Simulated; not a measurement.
# FGaH₂Zn: single points with varied inputs

Aim: run FGaH₂Zn under a spread of inputs, and see what each costs and gives.

The runs use an electronic-structure code, Gaussian basis; the settings change from run to run.

## 1. The geometry

An earlier PBE0-D4 in a triple-zeta def2 set relaxation fixed the geometry.

SMILES `[F][Zn][GaH2]`, 5 atoms, charge 0, spin multiplicity 1.

Atoms are counted from 1 here; the program's logs count them from 0.

Bond lengths: F1–Zn2 1.769 Å, Zn2–Ga3 2.409 Å, Ga3–H4 1.573 Å, Ga3–H5 1.573 Å. Angles: F1–Zn2–Ga3 180.0°, Zn2–Ga3–H4 121.0°, Zn2–Ga3–H5 121.0°, H4–Ga3–H5 118.0°.

## 2. RPBE/cc-pVTZ-DK

Set apart from the defaults: atoms shaken by 0.03 Å.

in.yaml reads:

```yaml
crystal:
  periodic: [false, false, false]
  atoms:
    - {symbol: F, position_ang: [-0.554823, -1.894936, 2.520468]}
    - {symbol: Zn, position_ang: [-0.249353, -0.849162, 1.072894]}
    - {symbol: Ga, position_ang: [0.157006, 0.604108, -0.798396]}
    - {symbol: H, position_ang: [-0.412865, 0.212389, -2.211477]}
    - {symbol: H, position_ang: [1.076375, 1.886386, -0.707382]}
basis:
  gaussian: {orbitals: cc-pVTZ-DK}
hamiltonian: {xc: {name: RPBE}}
output: {forces: true}
```

Launch:

```sh
dft run in.yaml --threads 2 --pin off --events-out ev --progress --plain --max-ram 4352MiB
```

The log of the run:

```text
Functional definition: RPBE
  name "RPBE"
  cite "Hammer, Hansen & Nørskov, Phys. Rev. B 59, 7413 (1999) doi:10.1103/PhysRevB.59.7413"
  cite "Perdew, Burke & Ernzerhof, Phys. Rev. Lett. 77, 3865 (1996) doi:10.1103/PhysRevLett.77.3865"
  parameter kappa = 0.804
  parameter beta = 0.06672455060314922
  exchange = rpbe_x(kappa = kappa, mu = beta*pi^2/3)
  correlation = pbe_c(beta = beta)
1156 factors; their error is unknown
mean field evaluation 1: about -104510.0403 eV, gradient 7.3e1 eV
mean field evaluation 2: about -104344.2567 eV, gradient 2.9e2 eV
mean field evaluation 4: about -104516.1194 eV, gradient 2.4e1 eV
mean field evaluation 8: about -104516.7466 eV, gradient 2.4e-1 eV
mean field evaluation 16: about -104516.7031 eV, gradient 2.0e-4 eV
mean field -104516.70305603 eV, -3840.9179933432 hartree, gradient 2.0e-5 eV, S^2 0.000000; 0 other end points of the search recorded, 0 dependent functions left out
the calculation of the forces begins
reference -104516.70310887 eV, -3840.9179952853 hartree; 36, 36 occupied and 133, 133 virtual orbitals, 1156 factors
Total energy: -104516.70310887 eV, -3840.9179952853 hartree
Relativity: scalar
Atom 0 at    -0.554823    -1.894936     2.520468 Å, force     0.096271     0.301506    -0.473741 eV/Å
Atom 1 at    -0.249353    -0.849162     1.072894 Å, force    -0.109344    -0.236350     0.524314 eV/Å
Atom 2 at     0.157006     0.604108    -0.798396 Å, force     0.168331    -0.060615    -0.061615 eV/Å
Atom 3 at    -0.412865     0.212389    -2.211477 Å, force    -0.079725     0.016486    -0.057992 eV/Å
Atom 4 at     1.076375     1.886386    -0.707382 Å, force    -0.075533    -0.021027     0.069034 eV/Å
Dipole moment:     0.083004     0.340606    -0.452444 e Å
```

Wall time 2.8 s (2 threads of Arm Neoverse V2, shared host).

Largest force 0.585 eV/Å, dipole 2.75 D.

## 3. RPBE/aug-pcseg-2

This run has atoms shaken by 0.03 Å, D3(BJ) with three-body dispersion.

in.yaml reads:

```yaml
crystal:
  periodic: [false, false, false]
  atoms:
    - {symbol: F, position_ang: [-0.517850, -1.887392, 2.508501]}
    - {symbol: Zn, position_ang: [-0.231637, -0.861065, 1.108147]}
    - {symbol: Ga, position_ang: [0.168573, 0.608751, -0.777978]}
    - {symbol: H, position_ang: [-0.444980, 0.185391, -2.222423]}
    - {symbol: H, position_ang: [1.038523, 1.817035, -0.682770]}
basis:
  gaussian: {orbitals: aug-pcseg-2}
hamiltonian: {xc: {name: RPBE}, dispersion: d3bjatm}
```

Launched as before.

The log of the run:

```text
Functional definition: RPBE
  name "RPBE"
  cite "Hammer, Hansen & Nørskov, Phys. Rev. B 59, 7413 (1999) doi:10.1103/PhysRevB.59.7413"
  cite "Perdew, Burke & Ernzerhof, Phys. Rev. Lett. 77, 3865 (1996) doi:10.1103/PhysRevLett.77.3865"
  parameter kappa = 0.804
  parameter beta = 0.06672455060314922
  exchange = rpbe_x(kappa = kappa, mu = beta*pi^2/3)
  correlation = pbe_c(beta = beta)
1268 factors; their error is unknown
mean field evaluation 1: about -103540.5347 eV, gradient 7.3e1 eV
mean field evaluation 2: about -103419.7335 eV, gradient 2.7e2 eV
mean field evaluation 4: about -103546.8136 eV, gradient 2.5e1 eV
mean field evaluation 8: about -103547.4889 eV, gradient 1.8e-1 eV
mean field evaluation 16: about -103547.4626 eV, gradient 6.8e-5 eV
mean field -103547.46256830 eV, -3805.2990623940 hartree, gradient 7.1e-5 eV, S^2 0.000000; 0 other end points of the search recorded, 0 dependent functions left out
reference -103547.46262233 eV, -3805.2990643795 hartree; 36, 36 occupied and 196, 196 virtual orbitals, 1268 factors
Total energy: -103548.06990219 eV, -3805.3213815030 hartree
```

Run time: 3.8 s. Hardware: 2 threads of Arm Neoverse V2, shared host.

## 4. rPW86-PBE/aug-pcseg-2

Set apart from the defaults: unrestricted orbitals, atoms shaken by 0.08 Å.

in.yaml reads:

```yaml
crystal:
  periodic: [false, false, false]
  atoms:
    - {symbol: F, position_ang: [-0.479548, -1.911780, 2.518298]}
    - {symbol: Zn, position_ang: [-0.229933, -0.753803, 1.086877]}
    - {symbol: Ga, position_ang: [0.090750, 0.421969, -0.759465]}
    - {symbol: H, position_ang: [-0.418244, 0.090992, -2.225110]}
    - {symbol: H, position_ang: [1.086804, 1.831307, -0.745277]}
basis:
  gaussian: {orbitals: aug-pcseg-2}
magnetization: {spin_polarized: true, initial_magnetization: 0}
hamiltonian: {xc: {name: rPW86-PBE}}
output: {forces: true}
```

Launched as before.

The log of the run:

```text
Functional definition: rPW86-PBE
  name "rPW86-PBE"
  cite "Murray, Lee & Langreth, J. Chem. Theory Comput. 5, 2754 (2009) doi:10.1021/ct900365q"
  cite "Perdew, Burke & Ernzerhof, Phys. Rev. Lett. 77, 3865 (1996) doi:10.1103/PhysRevLett.77.3865"
  parent pbe
  exchange = rpw86_x
  correlation = pbe_c
1268 factors; their error is unknown
mean field evaluation 1: about -103590.6419 eV, gradient 6.0e1 eV
mean field evaluation 2: about -103401.6253 eV, gradient 2.1e2 eV
mean field evaluation 4: about -103598.8844 eV, gradient 1.3e1 eV
mean field evaluation 8: about -103599.2607 eV, gradient 2.5e-1 eV
mean field evaluation 16: about -103599.2372 eV, gradient 7.8e-5 eV
mean field -103599.23721653 eV, -3807.2017456224 hartree, gradient 2.2e-5 eV, S^2 0.000000; 0 other end points of the search recorded, 0 dependent functions left out
the calculation of the forces begins
reference -103599.23735533 eV, -3807.2017507233 hartree; 36, 36 occupied and 196, 196 virtual orbitals, 1268 factors
Total energy: -103599.23735533 eV, -3807.2017507233 hartree
Atom 0 at    -0.479548    -1.911780     2.518298 Å, force     0.165654     0.777647    -0.844011 eV/Å
Atom 1 at    -0.229933    -0.753803     1.086877 Å, force    -0.517804    -1.927620     2.502316 eV/Å
Atom 2 at     0.090750     0.421969    -0.759465 Å, force     1.200625     2.294084    -1.882970 eV/Å
Atom 3 at    -0.418244     0.090992    -2.225110 Å, force    -0.057163    -0.060363     0.161577 eV/Å
Atom 4 at     1.086804     1.831307    -0.745277 Å, force    -0.791312    -1.083747     0.063088 eV/Å
Dipole moment:     0.016118     0.328274    -0.438631 e Å
```

It took 25 s on 2 threads of Arm Neoverse V2, shared host; peak memory 0.49 GiB.

Largest force 3.202 eV/Å, dipole 2.63 D, ⟨S²⟩ 0.000.

## 5. r2SCAN0/def2-TZVPP

This run has charge -1, multiplicity 2, atoms shaken by 0.08 Å, a grid of angular degree 11, D3(BJ) with three-body dispersion, relativity set to scalar, the search for lower states set to light.

in.yaml reads:

```yaml
crystal:
  periodic: [false, false, false]
  atoms:
    - {symbol: F, position_ang: [-0.472009, -1.925710, 2.438815]}
    - {symbol: Zn, position_ang: [-0.223744, -0.835640, 1.083892]}
    - {symbol: Ga, position_ang: [0.263920, 0.628096, -0.789160]}
    - {symbol: H, position_ang: [-0.484036, 0.255678, -2.142188]}
    - {symbol: H, position_ang: [0.959310, 1.844210, -0.537361]}
basis:
  gaussian: {orbitals: def2-TZVPP, final_grid: {core_spheres: 5, valence_spheres: 4, degree: 11}}
total_charge: -1
magnetization: {spin_polarized: true, initial_magnetization: 1}
hamiltonian: {xc: {name: r2SCAN0}, dispersion: d3bjatm, pseudopotentials: {relativity: scalar}}
scf: {lower_state_search: light}
```

The command is unchanged.

The log of the run:

```text
Functional definition: r2SCAN0
  name "r2SCAN0"
  cite "Bursch, Neugebauer, Ehlert & Grimme, J. Chem. Phys. 156, 134105 (2022) doi:10.1063/5.0086040"
  cite "Furness, Kaplan, Ning, Perdew & Sun, J. Phys. Chem. Lett. 11, 8208 (2020) doi:10.1021/acs.jpclett.0c02405"
  cite "Furness, Kaplan, Ning, Perdew & Sun, J. Phys. Chem. Lett. 11, 9248 (2020) doi:10.1021/acs.jpclett.0c03077"
  parent r2scan
  parameter a = 0.25
  parameter k0 = 0.174
  parameter k1 = 0.065
  parameter a1 = 4.9479
  exchange = (1 - a)*r2scan_x(k0 = k0, k1 = k1, a1 = a1) + a*exact_x
  correlation = r2scan_c
1271 factors; their error is unknown
mean field evaluation 1: about -104313.1397 eV, gradient 3.7e1 eV
mean field evaluation 2: about -104308.6685 eV, gradient 6.4e1 eV
mean field evaluation 4: about -104317.1729 eV, gradient 3.8e0 eV
mean field evaluation 8: about -104317.1193 eV, gradient 8.7e-1 eV
mean field evaluation 16: about -104317.4018 eV, gradient 4.0e-4 eV
mean field -104317.40184885 eV, -3833.5938090707 hartree, gradient 6.6e-5 eV, S^2 0.757107; 0 other end points of the search recorded, 0 dependent functions left out
reference -104317.40186663 eV, -3833.5938097242 hartree; 37, 36 occupied and 134, 135 virtual orbitals, 1271 factors
Total energy: -104317.42428871 eV, -3833.5946337203 hartree
Relativity: scalar
```

It took 6.5 s on 2 threads of Arm Neoverse V2, shared host; peak memory 0.59 GiB.

⟨S²⟩ 0.757.

## 6. RPA/def2-mTZVP

This run has atoms shaken by 0.08 Å, correlated electrons set to all.

in.yaml reads:

```yaml
crystal:
  periodic: [false, false, false]
  atoms:
    - {symbol: F, position_ang: [-0.550274, -1.879338, 2.583524]}
    - {symbol: Zn, position_ang: [-0.256159, -0.743650, 1.104842]}
    - {symbol: Ga, position_ang: [0.268538, 0.693825, -0.732788]}
    - {symbol: H, position_ang: [-0.430322, 0.137200, -2.182117]}
    - {symbol: H, position_ang: [0.970917, 1.859786, -0.637622]}
basis:
  gaussian: {orbitals: def2-mTZVP}
hamiltonian: {xc: {name: HF}}
correlation: {method: rpa, electrons: all}
```

Same command.

The log of the run:

```text
Functional definition: HF
  name "HF"
  cite "Fock, Z. Phys. 61, 126 (1930) doi:10.1007/BF01340294"
  parent pbe
  exchange = exact_x
  correlation = 0
912 factors; integrals over basis functions are off by at most 6.0e-4 eV
mean field evaluation 1: about -103445.7397 eV, gradient 3.9e1 eV
mean field evaluation 2: about -103445.7706 eV, gradient 3.9e1 eV
mean field evaluation 4: about -103449.1942 eV, gradient 3.0e0 eV
mean field evaluation 8: about -103449.2400 eV, gradient 6.6e-1 eV
mean field -103449.24108760 eV, -3801.6894895553 hartree, gradient 5.8e-7 eV, S^2 0.000000; 0 other end points of the search recorded, 0 dependent functions left out
reference -103449.24108760 eV, -3801.6894895553 hartree; 36, 36 occupied and 58, 58 virtual orbitals, 912 factors
Total energy: -103477.30072763 eV, -3802.7206623068 hartree
```

It took 1.6 s on 2 threads of Arm Neoverse V2, shared host.

## 7. wPBEh/def2-mTZVPP

This run has charge +1, multiplicity 2.

in.yaml reads:

```yaml
crystal:
  periodic: [false, false, false]
  atoms:
    - {symbol: F, position_ang: [-0.533520, -1.874828, 2.518625]}
    - {symbol: Zn, position_ang: [-0.231112, -0.841329, 1.114877]}
    - {symbol: Ga, position_ang: [0.179310, 0.565615, -0.796532]}
    - {symbol: H, position_ang: [-0.434194, 0.220577, -2.202808]}
    - {symbol: H, position_ang: [1.069417, 1.856363, -0.675562]}
basis:
  gaussian: {orbitals: def2-mTZVPP}
total_charge: 1
magnetization: {spin_polarized: true, initial_magnetization: 1}
hamiltonian: {xc: {name: wPBEh}}
```

Launched as before.

The log of the run:

```text
Functional definition: wPBEh
  name "wPBEh"
  cite "Heyd, Scuseria & Ernzerhof, J. Chem. Phys. 118, 8207 (2003) doi:10.1063/1.1564060"
  cite "Krukau, Vydrov, Izmaylov & Scuseria, J. Chem. Phys. 125, 224106 (2006) doi:10.1063/1.2404663"
  cite "Heyd & Scuseria, J. Chem. Phys. 120, 7274 (2004) doi:10.1063/1.1668634"
  cite "Ernzerhof & Perdew, J. Chem. Phys. 109, 3313 (1998) doi:10.1063/1.476928"
  cite "Perdew, Burke & Ernzerhof, Phys. Rev. Lett. 77, 3865 (1996) doi:10.1103/PhysRevLett.77.3865"
  parent pbe
  parameter a = 0.25
  parameter omega = 0.11/bohr
  exchange = wpbe_x - a*pbe_x_sr(omega) + a*exact_x_sr(omega)
  correlation = pbe_c
1001 factors; integrals over basis functions are off by at most 8.8e-4 eV
64 factors; integrals over basis functions are off by at most 5.3e-7 eV
mean field evaluation 1: about -103508.5980 eV, gradient 7.1e1 eV
mean field evaluation 2: about -103211.6153 eV, gradient 1.7e2 eV
mean field evaluation 4: about -103516.5408 eV, gradient 5.1e1 eV
mean field evaluation 8: about -103522.9860 eV, gradient 1.0e0 eV
mean field evaluation 16: about -103523.0536 eV, gradient 3.6e-3 eV
mean field evaluation 32: about -103522.9960 eV, gradient 2.1e0 eV
mean field -103523.05358977 eV, -3804.4020489781 hartree, gradient 6.6e-5 eV, S^2 0.755197; 4 other end points of the search recorded, 0 dependent functions left out
reference -103523.05363114 eV, -3804.4020504983 hartree; 36, 35 occupied and 67, 68 virtual orbitals, 1001 factors
Total energy: -103523.05363114 eV, -3804.4020504983 hartree
```

Run time: 5.5 s. Hardware: 2 threads of Arm Neoverse V2, shared host.

⟨S²⟩ 0.755.

## 8. SPW92/ANO-RCC-VTZP

in.yaml, as its differences from that of step 7:

```diff
@@ -9,5 +9,3 @@
 basis:
-  gaussian: {orbitals: def2-mTZVPP}
-total_charge: 1
-magnetization: {spin_polarized: true, initial_magnetization: 1}
-hamiltonian: {xc: {name: wPBEh}}
+  gaussian: {orbitals: ANO-RCC-VTZP}
+hamiltonian: {xc: {name: SPW92}}
```

Launched as before.

The log of the run:

```text
Functional definition: SPW92
  name "SPW92"
  cite "Dirac, Proc. Camb. Phil. Soc. 26, 376 (1930) doi:10.1017/S0305004100016108"
  cite "Slater, Phys. Rev. 81, 385 (1951) doi:10.1103/PhysRev.81.385"
  cite "Perdew & Wang, Phys. Rev. B 45, 13244 (1992) doi:10.1103/PhysRevB.45.13244"
  exchange = slater_x
  correlation = pw_c
1317 factors; their error is unknown
mean field evaluation 1: about -104328.0316 eV, gradient 7.8e1 eV
mean field evaluation 2: about -104198.0247 eV, gradient 2.9e2 eV
mean field evaluation 4: about -104334.0966 eV, gradient 2.2e1 eV
mean field evaluation 8: about -104334.6461 eV, gradient 2.7e-1 eV
mean field evaluation 16: about -104334.6309 eV, gradient 2.5e-5 eV
mean field -104334.63086192 eV, -3834.2269636226 hartree, gradient 2.5e-5 eV, S^2 0.000000; 0 other end points of the search recorded, 0 dependent functions left out
reference -104334.63092332 eV, -3834.2269658791 hartree; 36, 36 occupied and 124, 124 virtual orbitals, 1317 factors
Total energy: -104334.63092332 eV, -3834.2269658791 hartree
Relativity: scalar
```

It took 3 s on 2 threads of Arm Neoverse V2, shared host.

## 9. The runs in one table

```
                level  charge  multiplicity  geometry  functions  energy (eV)   time
      RPBE/cc-pVTZ-DK       0             1    shaken        169  -104516.703  2.8 s
     RPBE/aug-pcseg-2       0             1    shaken        232  -103548.070  3.8 s
rPW86-PBE/aug-pcseg-2       0             1    shaken        232  -103599.237   25 s
   r2SCAN0/def2-TZVPP      -1             2    shaken        171  -104317.424  6.5 s
       RPA/def2-mTZVP       0             1    shaken         94  -103477.301  1.6 s
    wPBEh/def2-mTZVPP       1             2   relaxed        103  -103523.054  5.5 s
   SPW92/ANO-RCC-VTZP       0             1   relaxed        160  -104334.631    3 s
```

## 10. Outcome

| quantity | value |
| --- | --- |
| runs | 7 |
| quickest | RPA/def2-mTZVP, 1.6 s |
| slowest | rPW86-PBE/aug-pcseg-2, 25 s |

What this shows: The runs differ in state or geometry as well as level, so their energies can't be set against each other. rPW86-PBE/aug-pcseg-2 took 15 times as long as RPA/def2-mTZVP. The jobs differ in tasks and options as well as level.
